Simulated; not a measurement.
**H₂Se (singlet): correlated methods under varied settings at angle H2–Se1–H3 = 142.6°**

What do other methods and options give for H₂Se (singlet) at this geometry, and how long do they take?

Program: an electronic-structure code, Gaussian basis. Level of theory: the settings change from run to run. These are calculated values, not measurements.

14 further runs of the same task are left out: 10 that didn't finish, 4 set aside as unsound or not needed.

**1. What is computed**

The geometry derives from a PBE0/def2-TZVP stationary point (not a proven minimum). One angle is set to the value named; bond lengths are kept. No spin-orbit coupling is included. The filled d shell of Se may be among the frozen orbitals whatever the setting's name suggests; the logs give the count.

3 atoms, charge 0, spin multiplicity 1.

Atoms are counted from 1 here; the program's logs count them from 0.

Bond lengths: Se1–H2 1.467 Å, Se1–H3 1.467 Å. Angles: H2–Se1–H3 142.6°.

Geometry (Å):

```mol
H2Se
  3D, bonds by distance, orders not assigned

  3  2  0  0  0  0  0  0  0  0999 V2000
    0.0000   -0.0117    0.0000 Se  0  0
    0.0000    0.4586   -1.3894 H   0  0
    0.0000    0.4586    1.3894 H   0  0
  1  2  8  0
  1  3  8  0
M  END
```

**2. CISD/STO-3G**

File in.yaml:

```yaml
crystal:
  periodic: [false, false, false]
  atoms:
    - {symbol: Se, position_ang: [0.000000, -0.011708, 0.000000]}
    - {symbol: H, position_ang: [0.000000, 0.458578, -1.389386]}
    - {symbol: H, position_ang: [0.000000, 0.458570, 1.389389]}
basis:
  gaussian: {orbitals: STO-3G}
correlation: {active_space: {ras: {orbitals: [9, 0, 2], electrons: 18, max_holes: 2, max_particles: 2}, fixed_orbitals: true}}
scf: {lower_state_search: light}
```

Command:

```bash
dft run in.yaml --threads 1 --pin off --events-out ev --progress --plain --max-ram 2393MiB
```

What it wrote:

```text
Functional definition: HF
  name "HF"
  cite "Fock, Z. Phys. 61, 126 (1930) doi:10.1007/BF01340294"
  parent pbe
  exchange = exact_x
  correlation = 0
202 factors; integrals over basis functions are off by at most 9.1e-6 eV
mean field evaluation 1: about -64615.9356 eV, gradient 9.6e0 eV
mean field evaluation 2: about -64615.9389 eV, gradient 9.6e0 eV
mean field evaluation 4: about -64616.4213 eV, gradient 4.4e-1 eV
mean field evaluation 8: about -64616.4236 eV, gradient 8.7e-7 eV
mean field -64616.42359437 eV, -2374.6097685082 hartree, gradient 7.3e-6 eV, S^2 0.000000; 0 other end points of the search recorded, 0 dependent functions left out
reference -64616.42359437 eV, -2374.6097685082 hartree; 18, 18 occupied and 2, 2 virtual orbitals, 202 factors
state -64617.60890715 eV, -2374.6533279493 hartree
Total energy: -64617.60890715 eV, -2374.6533279493 hartree
```

Wall time 0.09 s (1 thread of AMD EPYC 7B13, shared host).

From the report: 123 determinants.

**3. CCSDT(Q)/B/def2-SVP**

File in.yaml:

```yaml
crystal:
  periodic: [false, false, false]
  atoms:
    - {symbol: Se, position_ang: [0.000000, -0.011708, 0.000000]}
    - {symbol: H, position_ang: [0.000000, 0.458578, -1.389386]}
    - {symbol: H, position_ang: [0.000000, 0.458570, 1.389389]}
basis:
  gaussian: {orbitals: def2-SVP}
magnetization: {spin_polarized: false}
hamiltonian: {xc: {name: PBE}}
correlation: {method: ccsdt_q_b, electrons: outside_noble_gas, diis_vectors: 1}
```

Same command.

What it wrote (excerpt; [...] marks lines left out):

```text
Functional definition: PBE
  name "PBE"
  cite "Perdew, Burke & Ernzerhof, Phys. Rev. Lett. 77, 3865 (1996) doi:10.1103/PhysRevLett.77.3865"
  parent pbe
[...]
669 factors; integrals over basis functions are off by at most 2.0e-7 eV
[...]
mean field -65362.51308029 eV, -2402.0280513981 hartree, gradient 4.4e-6 eV, S^2 0.000000; 0 other end points of the search recorded, 0 dependent functions left out
14 core orbitals not correlated: weight in the atoms' cores, before any rotation towards them, 1.000 or more for the frozen orbitals, at most 0.000 for the correlated occupied ones
reference -65324.42433772 eV, -2400.6283159260 hartree; 4, 4 occupied and 24, 24 virtual orbitals, 669 factors
second order -3.75424060 eV of doubles, -0.13166616 eV of singles
cycle   1  -4.25563942 eV  change   -3.7e-1 eV  update   5.2e-2
[...]
cycle  19  -4.52275699 eV  change    3.5e-7 eV  update   5.2e-7
perturbative correction -0.00718911 eV, -0.0002641948 hartree
Total energy: -65328.95428381 eV, -2400.7947883745 hartree
```

Run time: 1.8 s. Hardware: 1 thread of AMD EPYC 7B13, shared host.

From the report: correlation -4.5299 eV; T1 0.013; largest double amplitude 0.07. The orbitals are Kohn-Sham ones, so correlation energy and T1 don't compare with those on Hartree-Fock orbitals.

**4. CCSD(T) on UHF/def2-mTZVP**

File in.yaml:

```yaml
crystal:
  periodic: [false, false, false]
  atoms:
    - {symbol: Se, position_ang: [0.000000, -0.011708, 0.000000]}
    - {symbol: H, position_ang: [0.000000, 0.458578, -1.389386]}
    - {symbol: H, position_ang: [0.000000, 0.458570, 1.389389]}
basis:
  gaussian: {orbitals: def2-mTZVP}
magnetization: {spin_polarized: true, initial_magnetization: 0}
correlation: {method: ccsd_t, electrons: outside_noble_gas}
accuracy: high
output: {forces: true}
```

The command is unchanged.

What it wrote (excerpt; [...] marks lines left out):

```text
Functional definition: HF
  name "HF"
  cite "Fock, Z. Phys. 61, 126 (1930) doi:10.1007/BF01340294"
  parent pbe
[...]
669 factors; integrals over basis functions are off by at most 4.4e-9 eV
[...]
mean field -65332.51574961 eV, -2400.9256698284 hartree, gradient 2.0e-8 eV, S^2 0.000000; 1 other end points of the search recorded, 0 dependent functions left out
determinant -65332.51574961 eV, -2400.9256698284 hartree, with singles and doubles -65336.57683028 eV, -2401.0749117902 hartree
determinant -65329.83158274 eV, -2400.8270285155 hartree, with singles and doubles -65333.44813085 eV, -2400.9599342072 hartree
14 core orbitals not correlated: weight in the atoms' cores, before any rotation towards them, 1.000 or more for the frozen orbitals, at most 0.000 for the correlated occupied ones
reference -65332.51574961 eV, -2400.9256698284 hartree; 4, 4 occupied and 24, 24 virtual orbitals, 669 factors
second order -3.45199400 eV of doubles, -0.00000000 eV of singles
cycle   1  -4.05068457 eV  change   -1.9e-1 eV  update   1.1e-2
[...]
cycle  19  -4.05820991 eV  change   2.2e-10 eV  update  5.1e-10
perturbative correction -0.09522555 eV, -0.0034994745 hartree
[...]
Total energy: -65336.66918507 eV, -2401.0783057662 hartree
Atom 0 at     0.000000    -0.011708     0.000000 Å, force    -0.000000    -4.569789    -0.000013 eV/Å
Atom 1 at     0.000000     0.458578    -1.389386 Å, force     0.000000     2.284894     0.196163 eV/Å
Atom 2 at     0.000000     0.458570     1.389389 Å, force     0.000000     2.284895    -0.196150 eV/Å
Dipole moment:     0.000000     0.247441     0.000001 e Å
```

It took 2.5 s on 1 thread of AMD EPYC 7B13, shared host.

From the report: ⟨S²⟩ of the determinant 0.000 (pure singlet: 0.00); correlation -4.1534 eV; T1 0.010; largest double amplitude 0.06.

**5. MP2 on UHF/aug-cc-pVDZ**

Changes to in.yaml since step 4:

```diff
@@ -7,6 +7,6 @@
 basis:
-  gaussian: {orbitals: def2-mTZVP}
+  gaussian: {orbitals: aug-cc-pVDZ}
 magnetization: {spin_polarized: true, initial_magnetization: 0}
-correlation: {method: ccsd_t, electrons: outside_noble_gas}
-accuracy: high
+correlation: {method: mp2, electrons: valence}
+scf: {lower_state_search: light}
 output: {forces: true}
```

Same command.

What it wrote (excerpt; [...] marks lines left out):

```text
Functional definition: HF
  name "HF"
  cite "Fock, Z. Phys. 61, 126 (1930) doi:10.1007/BF01340294"
  parent pbe
[...]
575 factors; integrals over basis functions are off by at most 1.0e-3 eV
[...]
mean field -65332.14489712 eV, -2400.9120412510 hartree, gradient 2.1e-6 eV, S^2 0.000000; 0 other end points of the search recorded, 0 dependent functions left out
9 core orbitals not correlated: weight in the atoms' cores, before any rotation towards them, 1.000 or more for the frozen orbitals, at most 0.000 for the correlated occupied ones
reference -65332.14489712 eV, -2400.9120412510 hartree; 9, 9 occupied and 36, 36 virtual orbitals, 575 factors
second order -4.34477894 eV of doubles, -0.00000000 eV of singles
[...]
Total energy: -65336.48967607 eV, -2401.0717089321 hartree
Atom 0 at     0.000000    -0.011708     0.000000 Å, force    -0.000000    -4.132146    -0.000012 eV/Å
Atom 1 at     0.000000     0.458578    -1.389386 Å, force    -0.000000     2.066071     0.736396 eV/Å
Atom 2 at     0.000000     0.458570     1.389389 Å, force     0.000000     2.066075    -0.736384 eV/Å
Dipole moment:    -0.000000     0.200796     0.000001 e Å
```

Wall time 1.3 s (1 thread of AMD EPYC 7B13, shared host).

From the report: ⟨S²⟩ of the determinant 0.000 (pure singlet: 0.00).

**6. BCCD on RHF/cc-pVDZ**

File in.yaml:

```yaml
crystal:
  periodic: [false, false, false]
  atoms:
    - {symbol: Se, position_ang: [0.000000, -0.011708, 0.000000]}
    - {symbol: H, position_ang: [0.000000, 0.458578, -1.389386]}
    - {symbol: H, position_ang: [0.000000, 0.458570, 1.389389]}
basis:
  gaussian: {orbitals: cc-pVDZ, fitting: {mean_field: def2-universal-jkfit}}
magnetization: {spin_polarized: false}
correlation: {method: bccd, electrons: valence}
scf: {lower_state_search: off}
```

The command is unchanged.

What it wrote (excerpt; [...] marks lines left out):

```text
Functional definition: HF
  name "HF"
  cite "Fock, Z. Phys. 61, 126 (1930) doi:10.1007/BF01340294"
  parent pbe
[...]
302 factors; integrals over basis functions are off by at most 3.5e-1 eV
[...]
mean field -65332.01068805 eV, -2400.9071091584 hartree, gradient 1.9e-6 eV, S^2 0.000000; 0 other end points of the search recorded, 0 dependent functions left out
9 core orbitals not correlated: weight in the atoms' cores, before any rotation towards them, 1.000 or more for the frozen orbitals, at most 0.000 for the correlated occupied ones
reference -65332.01068805 eV, -2400.9071091584 hartree; 9, 9 occupied and 19, 19 virtual orbitals, 302 factors
second order -4.01724124 eV of doubles, -0.00000000 eV of singles
cycle   1  -4.41579454 eV  change   -4.0e-1 eV  update   4.9e-2
[...]
cycle   8  -4.57808218 eV  change    1.4e-6 eV  update   1.0e-5
Total energy: -65336.58877023 eV, -2401.0753505753 hartree
Checks for a lower state left out: stability, starts, cluster_reference, orbital_swaps, neighbouring_geometries, increment
```

It took 0.27 s on 1 thread of AMD EPYC 7B13, shared host.

From the report: correlation -4.5781 eV; largest double amplitude 0.06.

**7. BCCD(T) on RHF/STO-3G**

File in.yaml:

```yaml
crystal:
  periodic: [false, false, false]
  atoms:
    - {symbol: Se, position_ang: [0.000000, -0.011708, 0.000000]}
    - {symbol: H, position_ang: [0.000000, 0.458578, -1.389386]}
    - {symbol: H, position_ang: [0.000000, 0.458570, 1.389389]}
basis:
  gaussian: {orbitals: STO-3G}
magnetization: {spin_polarized: false}
correlation: {method: bccd_t, electrons: outside_noble_gas}
output: {forces: true}
```

Launched as before.

What it wrote (excerpt; [...] marks lines left out):

```text
Functional definition: HF
  name "HF"
  cite "Fock, Z. Phys. 61, 126 (1930) doi:10.1007/BF01340294"
  parent pbe
[...]
202 factors; integrals over basis functions are off by at most 9.1e-6 eV
[...]
mean field -64616.42359437 eV, -2374.6097685082 hartree, gradient 7.3e-6 eV, S^2 0.000000; 0 other end points of the search recorded, 0 dependent functions left out
14 core orbitals not correlated: weight in the atoms' cores, before any rotation towards them, 0.997 or more for the frozen orbitals, at most 0.001 for the correlated occupied ones
reference -64616.42359437 eV, -2374.6097685082 hartree; 4, 4 occupied and 2, 2 virtual orbitals, 202 factors
second order -0.76087745 eV of doubles, -0.00000000 eV of singles
cycle   1  -1.02243210 eV  change   -2.6e-1 eV  update   4.9e-2
[...]
cycle   8  -1.19485355 eV  change    5.1e-6 eV  update   1.9e-6
perturbative correction -0.00589420 eV, -0.0002166078 hartree
[...]
Total energy: -64617.62434212 eV, -2374.6538951741 hartree
Atom 0 at     0.000000    -0.011708     0.000000 Å, force     0.000000    -5.788875    -0.000017 eV/Å
Atom 1 at     0.000000     0.458578    -1.389386 Å, force    -0.000000     2.894436     0.496802 eV/Å
Atom 2 at     0.000000     0.458570     1.389389 Å, force     0.000000     2.894439    -0.496785 eV/Å
Dipole moment:     0.000000     0.446642     0.000001 e Å
```

Wall time 0.24 s (1 thread of AMD EPYC 7B13, shared host).

From the report: correlation -1.2007 eV; largest double amplitude 0.09.

**8. All runs side by side**

| level | correlated | functions | energy (eV) | time |
| --- | --- | --- | --- | --- |
| CISD/STO-3G | valence | 20 | -64617.6089 | 0.09 s |
| CCSDT(Q)/B/def2-SVP (on PBE orbitals) | outside noble gas | 42 | -65328.9543 | 1.8 s |
| CCSD(T) on UHF/def2-mTZVP | outside noble gas | 42 | -65336.6692 | 2.5 s |
| MP2 on UHF/aug-cc-pVDZ | valence | 54 | -65336.4897 | 1.3 s |
| BCCD on RHF/cc-pVDZ | valence | 37 | -65336.5888 | 0.27 s |
| BCCD(T) on RHF/STO-3G | outside noble gas | 20 | -64617.6243 | 0.24 s |

**9. Outcome**

```
quantity                             value
    runs                                 6
quickest               CISD/STO-3G, 0.09 s
 slowest  CCSD(T) on UHF/def2-mTZVP, 2.5 s
```

**Reading.** Total energies in different bases, with other cores or another treatment of relativity can't be set against each other. CCSD(T) on UHF/def2-mTZVP took 27 times as long as CISD/STO-3G; the jobs differ in more than the method.
